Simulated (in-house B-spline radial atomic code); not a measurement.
**Sn²⁺: starting-point dependence of G0W0 and RPA**

Question: which mean-field start gives which removal energy for Sn²⁺, before and after G0W0?

Method: RPA, second order, AC-SOSEX and G0W0 (contour deformation) on a scalar-relativistic mean field, all electrons; no spin-orbit coupling, Breit or QED terms, no two-electron picture change. Code: an in-house B-spline radial atomic code, version 1.

## (1) Starting point

| Item | Value |
| --- | --- |
| element | tin (Z = 50) |
| charge | +2 |
| electrons | 48 |
| configuration | [Kr] 4d10 5s2 |
| next ion, run as well | [Kr] 4d10 5s1 |
| Hamiltonian | scalar-relativistic (spin-free one-electron X2C), finite nucleus |
| starts | Hartree-Fock, LDA (VWN5), PBE, PBE0, r2SCAN, HSE06, B3LYP, SCAN, TPSS, BHandHLYP, CAM-B3LYP, LC-ωPBE, ωB97X, PBEsol, BLYP, r2SCAN0, exchange-only LDA |

The outer shells:

Sn2+
```
[Kr] core
4d [↑↓][↑↓][↑↓][↑↓][↑↓]
5s [↑↓]
```

## (2) Run with the Hartree-Fock start

Settings of the run:

```ini
Z = 50
electrons = 48.0
configuration = [Kr] 4d10 5s2
hamiltonian = x2c
method = hf
lmax = 9
rms_radius = 4.6519
spin_polarised = False
box_radius = 17.55
intervals = 69
```

On the command line:

```bash
$ python run_gw.py task.json out
```

One command runs all members of the session, one after another, from task.json.

After this run come: Run with the LDA (VWN5) start; Run with the PBE start; Run with the PBE0 start; Run with the r2SCAN start; Run with the HSE06 start; Run with the B3LYP start; Run with the SCAN start; Run with the TPSS start; Run with the BHandHLYP start; Run with the CAM-B3LYP start; Run with the LC-ωPBE start; Run with the ωB97X start; Run with the PBEsol start; Run with the BLYP start; Run with the r2SCAN0 start; Run with the exchange-only LDA start.

Before running it: what results should come out? Wanted: highest level, mean field; highest level, G0W0; RPA correlation energy; RPA+SOSEX.

**Answer**, as computed:

| quantity | value |
| --- | --- |
| highest level, mean field (range over the runs) | -29.62 to -25.22 eV |
| highest level, G0W0 (range over the runs) | -31.02 to -30.59 eV |
| RPA correlation energy | -3.828 to -3.508 hartree |
| RPA+SOSEX | -2.7103 to -2.4835 hartree |
| measured ionisation energy (5s shell) | 30.506 eV (NIST Atomic Spectra Database, ionization energies) |
| G0W0 removal energy less that value | +0.0840 to +0.512 eV |

In words: Across the starts the mean-field level varies by 4.40 eV and the G0W0 level by 0.43 eV (9.7 % as much). On the semilocal starts the correction is downwards, 4.5 to 5.8 eV, since their self-interaction lifts occupied levels. RPA gives the most correlation on LDA (VWN5) and the least on Hartree-Fock (8.4 % apart); over the runs it loosely follows the gap of the start, as smaller excitation energies give more correlation. Against the measured ionisation energy, 30.506 eV, G0W0 is nearest on Hartree-Fock (+0.084 eV) and farthest on exchange-only LDA (+0.51 eV). Breit and QED terms, left out, are small for this s level; most of the miss belongs to G0W0 and the Hamiltonian used. Read as a removal energy, the bare PBE level is off by -4.43 eV (-15 %) and the nearest bare level, LC-ωPBE's, by -0.888 eV. As differences of total energies the mean miss over the starts is 0.37 eV for mean field, 0.30 eV for RPA, 0.24 eV for RPA+SOSEX. The slowest run (BHandHLYP, 24 s) took 2.4 times as long as the fastest (r2SCAN, 9.8 s); their misses are +0.26 eV (BHandHLYP) and +0.39 eV (r2SCAN).

**Sources of the measured values.**

NIST Atomic Spectra Database, ionization energies reports: ionisation energy of Sn²⁺ 30.506 eV.

Time and hardware: 15 timed runs behind this needed 9.8 to 24 s of wall time each (median 12 s), on one thread (processor not recorded).
